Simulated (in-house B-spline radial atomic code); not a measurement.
**Br³⁺: highest level by several methods**

In exact Kohn-Sham theory the highest occupied level equals minus the energy to remove an electron. How near do common methods come for Br³⁺?

Program: in-house B-spline radial atomic code version 1. Level of theory: scalar-relativistic (X2C), several functionals, spin-polarised; spherical all-electron atom at the radial basis limit. These are calculated values, not measurements, unless marked.

**What was measured.**

From NIST Atomic Spectra Database: ionisation energy of Br³⁺ 47.782 ± 0.012 eV.

The runs below are set against these values where they give the same quantity.

### 1 The atom as given

```
element       : bromine (Z = 35)
charge        : +3
electrons     : 32
configuration : [Ar] 3d10 4s2 4p2
nucleus       : Fermi, rms radius 4.163 fm
```

The outer shells:

[Ar] 3d10 4s2 4p2
```
[Ar] core
3d [↑↓][↑↓][↑↓][↑↓][↑↓]
4s [↑↓]
4p [↑ ][↑ ][  ]
```

Where spins are not typed, each open shell is filled with up spins first.

### 2 OLYP

Settings of the run:

```ini
Z = 35
electrons = 32.0
configuration = [Ar] 3d10 4s2 4p2
hamiltonian = x2c
method = optx,lyp
spin_polarised = True
nucleus = fermi
rms_radius = 4.1629
mass_number = 79
atomic_mass = 78.918337574
speed_of_light = 137.035999084
```

Main fields of the result record, rounded:

```text
status: converged
scf [iteration, energy, orbital gradient]:
  - [1, -2603.01551439, 0.38]
  - [2, -2603.54964449, 0.235]
  - [3, -2604.5413155, 0.0134]
  - [4, -2604.54373914, 0.00514]
  - [5, -2604.5440698, 0.000861]
  - [6, -2604.5440802, 8.98e-05]
  - [7, -2604.54408033, 2.99e-05]
  - [8, -2604.54408034, 7.3e-06]
  - [9, -2604.54408035, 2.32e-07]
energy [hartree]: {"total": -2604.54408035, "kinetic": 2670.6417165, "nuclear": -6246.5551432, "coulomb": 1063.99998801, "xc": -92.6306416584}
orbitals [hartree, bohr; first row names the columns]:
  - ["name", "occ", "eps", "<r>", "<r^2>", "<1/r>", "r_max"]
  - ["1s up", 1.0, -490.22726, 0.042337, 0.0024255, 36.49, 0.027433]
  - ["1s down", 1.0, -490.22075, 0.042336, 0.0024254, 36.491, 0.027433]
  - ["2s up", 1.0, -65.116212, 0.18919, 0.042273, 8.0416, 0.15916]
  - ["2s down", 1.0, -65.112439, 0.18919, 0.04227, 8.0415, 0.15916]
  - ["2p up", 3.0, -57.622709, 0.16527, 0.033444, 7.7442, 0.12727]
  - ["2p down", 3.0, -57.615869, 0.16527, 0.033445, 7.7439, 0.12728]
  - ["3s up", 1.0, -10.180826, 0.55067, 0.3489, 2.6223, 0.48408]
  - ["3s down", 1.0, -10.175686, 0.55061, 0.34869, 2.6216, 0.48422]
  - ["3p up", 3.0, -7.8101645, 0.56294, 0.37124, 2.4494, 0.481]
  - ["3p down", 3.0, -7.8038469, 0.56261, 0.37053, 2.4495, 0.48118]
  - ["3d up", 5.0, -3.8881113, 0.58648, 0.42566, 2.1623, 0.4299]
  - ["3d down", 5.0, -3.8779189, 0.58372, 0.42034, 2.1675, 0.42994]
  - ["4s up", 1.0, -2.0313422, 1.5459, 2.6973, 0.86018, 1.3782]
  - ["4s down", 1.0, -1.9162762, 1.5521, 2.7365, 0.86391, 1.3631]
  - ["4p up", 2.0, -1.505047, 1.7533, 3.4933, 0.74664, 1.541]
sum_r [bohr^k]: {"-1": 180.3354, "1": 18.38809, "2": 19.86329}
radius_at_0.001 [bohr]: 3.28
radius_enclosing [bohr]: {"0.5": 0.4359, "0.9": 1.276, "0.99": 2.5}
slater [hartree]:
  F0(4s up,4s up): 0.58195
  F0(4s up,4s down): 0.58096
  F0(4s up,4p up): 0.54406
  G1(4s up,4p up): 0.36883
  F0(4s down,4s down): 0.57999
  F0(4s down,4p up): 0.54308
  F0(4p up,4p up): 0.51365
  F2(4p up,4p up): 0.27436
```

It took 0.12 s on 1 thread, shared host.

radius_at_0.001 is where the density falls to 0.001 electrons per bohr³.

Radial density 4πr²n(r) and radial functions P(r) = rR(r):

| r (bohr) | 4πr²n | 4s down | 4p up |
| --- | --- | --- | --- |
| 0.00338 | 4.548 | 0.0668 | 0.0022 |
| 0.00502 | 8.395 | 0.0905 | 0.0044 |
| 0.00745 | 14.71 | 0.1188 | 0.0090 |
| 0.0111 | 23.96 | 0.1492 | 0.0181 |
| 0.0164 | 34.53 | 0.1724 | 0.0349 |
| 0.0243 | 42.42 | 0.1729 | 0.0652 |
| 0.0361 | 42.26 | 0.1256 | 0.1143 |
| 0.0536 | 36.30 | 0.0085 | 0.1809 |
| 0.0796 | 38.54 | -0.1633 | 0.2421 |
| 0.118 | 50.26 | -0.2895 | 0.2375 |
| 0.175 | 45.34 | -0.2011 | 0.0893 |
| 0.260 | 28.88 | 0.1560 | -0.1969 |
| 0.387 | 33.35 | 0.4623 | -0.4060 |
| 0.574 | 29.75 | 0.2363 | -0.2376 |
| 0.852 | 11.50 | -0.4487 | 0.2962 |
| 1.26 | 4.464 | -0.9051 | 0.7781 |
| 1.88 | 2.344 | -0.7157 | 0.7814 |
| 2.79 | 0.4158 | -0.2705 | 0.3721 |
| 4.13 | 0.01603 | -0.0415 | 0.0808 |
| 6.14 | 5.572e-05 | -0.0015 | 0.0051 |

On the record's full grid the radial density has clear maxima near r = 0.030, 0.14, 0.47 bohr.

### 3 LDA (PW92)

Settings: those of step 2 with these lines changed.

```diff
@@ -4,3 +4,3 @@
 hamiltonian = x2c
-method = optx,lyp
+method = lda,pw
 spin_polarised = True
```

Results of the run:

```text
status: converged
scf [iteration, energy, orbital gradient]:
  - [1, -2598.61056093, 0.295]
  - [2, -2599.07306245, 0.235]
  - [3, -2600.04313106, 0.0132]
  - [4, -2600.04539515, 0.00538]
  - [5, -2600.04584341, 0.00103]
  - [6, -2600.04585757, 8.45e-05]
  - [7, -2600.04585765, 2.8e-05]
  - [8, -2600.04585767, 2.52e-06]
  - [9, -2600.04585767, 3.94e-08]
energy [hartree]: {"total": -2600.04585767, "kinetic": 2664.96354738, "nuclear": -6239.20424726, "coulomb": 1062.18589442, "xc": -87.9910522117}
orbitals [hartree, bohr; first row names the columns]:
  - ["name", "occ", "eps", "<r>"]
  - ["1s up", 1.0, -489.45682, 0.042387]
  - ["1s down", 1.0, -489.44993, 0.042386]
  - ["2s up", 1.0, -64.952201, 0.18952]
  - ["2s down", 1.0, -64.947799, 0.18951]
  - ["2p up", 3.0, -57.524009, 0.16542]
  - ["2p down", 3.0, -57.517681, 0.16542]
  - ["3s up", 1.0, -10.123224, 0.55233]
  - ["3s down", 1.0, -10.114209, 0.55207]
  - ["3p up", 3.0, -7.775684, 0.56449]
  - ["3p down", 3.0, -7.7653838, 0.56396]
  - ["3d up", 5.0, -3.8740568, 0.58881]
  - ["3d down", 5.0, -3.8607182, 0.5865]
  - ["4s up", 1.0, -2.0343444, 1.5441]
  - ["4s down", 1.0, -1.9557774, 1.544]
  - ["4p up", 2.0, -1.5077036, 1.7545]
sum_r [bohr^k]: {"-1": 180.1195, "1": 18.41978, "2": 19.90309}
```

It took 0.11 s on 1 thread, shared host.

### 4 Hartree-Fock

Settings: those of step 3 with these lines changed.

```diff
@@ -4,3 +4,3 @@
 hamiltonian = x2c
-method = lda,pw
+method = hf
 spin_polarised = True
```

Results of the run:

```text
status: converged
scf [iteration, energy, orbital gradient]:
  - [1, -2600.60211004, 0.447]
  - [2, -2601.71389513, 0.15]
  - [3, -2602.07223821, 0.0296]
  - [4, -2602.08802375, 0.00568]
  - [5, -2602.0885896, 0.00402]
  - [6, -2602.08882503, 0.000435]
  - [7, -2602.08882669, 7.32e-05]
  - [8, -2602.08882675, 8.73e-06]
  - [9, -2602.08882675, 6.7e-07]
  - [10, -2602.08882675, 4.44e-08]
energy [hartree]: {"total": -2602.08882675, "kinetic": 2669.34377301, "nuclear": -6244.29170936, "coulomb": 1062.77939021, "exact_exchange": -89.9202806102}
orbitals [hartree, bohr; first row names the columns]:
  - ["name", "occ", "eps", "<r>"]
  - ["1s up", 1.0, -499.67574, 0.042312]
  - ["1s down", 1.0, -499.66318, 0.042311]
  - ["2s up", 1.0, -68.52415, 0.18861]
  - ["2s down", 1.0, -68.517331, 0.1886]
  - ["2p up", 3.0, -60.426319, 0.16525]
  - ["2p down", 3.0, -60.411941, 0.16527]
  - ["3s up", 1.0, -11.615588, 0.54786]
  - ["3s down", 1.0, -11.593101, 0.54794]
  - ["3p up", 3.0, -8.9652428, 0.56173]
  - ["3p down", 3.0, -8.9349244, 0.56188]
  - ["3d up", 5.0, -4.5676072, 0.58473]
  - ["3d down", 5.0, -4.5520568, 0.58185]
  - ["4s up", 1.0, -2.3259869, 1.5698]
  - ["4s down", 1.0, -2.0805881, 1.5732]
  - ["4p up", 2.0, -1.7102212, 1.7743]
sum_r [bohr^k]: {"-1": 180.2701, "1": 18.44457, "2": 20.08471}
```

Run time: 0.13 s. Hardware: 1 thread, shared host.

### 5 PW91

Settings: those of step 4 with these lines changed.

```diff
@@ -4,3 +4,3 @@
 hamiltonian = x2c
-method = hf
+method = pw91,pw91
 spin_polarised = True
```

Results of the run:

```text
status: converged
scf [iteration, energy, orbital gradient]:
  - [1, -2602.51420848, 0.377]
  - [2, -2603.02345929, 0.229]
  - [3, -2603.98395568, 0.0136]
  - [4, -2603.98612727, 0.00558]
  - [5, -2603.98651952, 0.000779]
  - [6, -2603.9865316, 0.000106]
  - [7, -2603.98653173, 3.81e-05]
  - [8, -2603.98653176, 4.49e-06]
  - [9, -2603.98653176, 7.06e-08]
energy [hartree]: {"total": -2603.98653176, "kinetic": 2670.05094482, "nuclear": -6244.7735095, "coulomb": 1062.73771427, "xc": -92.0016813407}
orbitals [hartree, bohr; first row names the columns]:
  - ["name", "occ", "eps", "<r>"]
  - ["1s up", 1.0, -490.38245, 0.042329]
  - ["1s down", 1.0, -490.37618, 0.042329]
  - ["2s up", 1.0, -65.06156, 0.18922]
  - ["2s down", 1.0, -65.05825, 0.18922]
  - ["2p up", 3.0, -57.56992, 0.16527]
  - ["2p down", 3.0, -57.564151, 0.16528]
  - ["3s up", 1.0, -10.155094, 0.55121]
  - ["3s down", 1.0, -10.146711, 0.55102]
  - ["3p up", 3.0, -7.7875819, 0.5637]
  - ["3p down", 3.0, -7.7779798, 0.56325]
  - ["3d up", 5.0, -3.8669304, 0.58851]
  - ["3d down", 5.0, -3.8543282, 0.58609]
  - ["4s up", 1.0, -2.0332084, 1.5466]
  - ["4s down", 1.0, -1.9419026, 1.5444]
  - ["4p up", 2.0, -1.5069236, 1.7581]
sum_r [bohr^k]: {"-1": 180.286, "1": 18.41792, "2": 19.92197}
```

Wall time 0.11 s (1 thread, shared host).

### 6 TPSS

Settings: those of step 5 with these lines changed.

```diff
@@ -4,3 +4,3 @@
 hamiltonian = x2c
-method = pw91,pw91
+method = tpss,tpss
 spin_polarised = True
```

Results of the run:

```text
status: converged
scf [iteration, energy, orbital gradient]:
  - [1, -2603.70573202, 0.0493]
  - [2, -2603.70781753, 0.00223]
  - [3, -2603.70788018, 0.000253]
  - [4, -2603.70788041, 0.000123]
  - [5, -2603.70788047, 7.22e-06]
  - [6, -2603.70788047, 1.01e-06]
  - [7, -2603.70788047, 4.14e-07]
  - [8, -2603.70788047, 1.43e-07]
energy [hartree]: {"total": -2603.70788047, "kinetic": 2669.73540975, "nuclear": -6244.04992446, "coulomb": 1062.31831069, "xc": -91.7116764507}
orbitals [hartree, bohr; first row names the columns]:
  - ["name", "occ", "eps", "<r>"]
  - ["1s up", 1.0, -491.03043, 0.042308]
  - ["1s down", 1.0, -491.0239, 0.042308]
  - ["2s up", 1.0, -65.191942, 0.18903]
  - ["2s down", 1.0, -65.189841, 0.18903]
  - ["2p up", 3.0, -57.613981, 0.16525]
  - ["2p down", 3.0, -57.608669, 0.16525]
  - ["3s up", 1.0, -10.223354, 0.55066]
  - ["3s down", 1.0, -10.214986, 0.55056]
  - ["3p up", 3.0, -7.8214748, 0.5636]
  - ["3p down", 3.0, -7.8119125, 0.56322]
  - ["3d up", 5.0, -3.8636155, 0.58912]
  - ["3d down", 5.0, -3.8507703, 0.58651]
  - ["4s up", 1.0, -2.0418803, 1.5492]
  - ["4s down", 1.0, -1.9325629, 1.5487]
  - ["4p up", 2.0, -1.5090718, 1.7562]
sum_r [bohr^k]: {"-1": 180.2648, "1": 18.4244, "2": 19.92189}
```

It took 0.17 s on 1 thread, shared host.

Meta-GGA runs start from a PBE run whose iterations are not counted.

### 7 The ladder

| method | rung | total energy (hartree) | −ε highest (eV) | −ε less tabulated (eV) |
| --- | --- | --- | --- | --- |
| LDA (PW92) | LDA | -2600.0459 | 41.027 (4p up) | -6.755 |
| OLYP | GGA | -2604.5441 | 40.954 (4p up) | -6.828 |
| PW91 | GGA | -2603.9865 | 41.005 (4p up) | -6.777 |
| TPSS | meta-GGA | -2603.7079 | 41.064 (4p up) | -6.718 |
| Hartree-Fock | Hartree-Fock | -2602.0888 | 46.537 (4p up) | -1.245 |

Tables give 47.782 ± 0.012 eV (measured; NIST Atomic Spectra Database) for the ionisation energy. Hartree-Fock misses by -1.245 eV, the least, and OLYP by -6.828 eV (14 %), the most. Mean absolute error by rung: LDA 6.76 eV, GGA 6.80 eV, meta-GGA 6.72 eV, Hartree-Fock 1.24 eV. Relativistic terms that these runs lack can be as large as the gaps between close methods, so the nearest may be so by luck. Spin-orbit coupling is left out. Open shells are averaged (over orientations, and over spins where the run is restricted), while tables refer to the lowest levels. Every semilocal functional puts the level too high: its potential dies off too fast far from the nucleus, because each electron partly repels itself. A difference of total energies usually does far better than −ε.

Members of this set that are not shown: 1 did not converge; 4 used exact exchange with fractional occupations of an open shell, which is unsound here.

What each method cost (CPU seconds, one thread, shared host; runs marked * also made radial tables):

| method | CPU time | miss (eV) |
| --- | --- | --- |
| LDA (PW92)* | 0.11 s | -6.755 |
| PW91 | 0.11 s | -6.777 |
| OLYP* | 0.12 s | -6.828 |
| Hartree-Fock | 0.13 s | -1.245 |
| TPSS | 0.17 s | -6.718 |
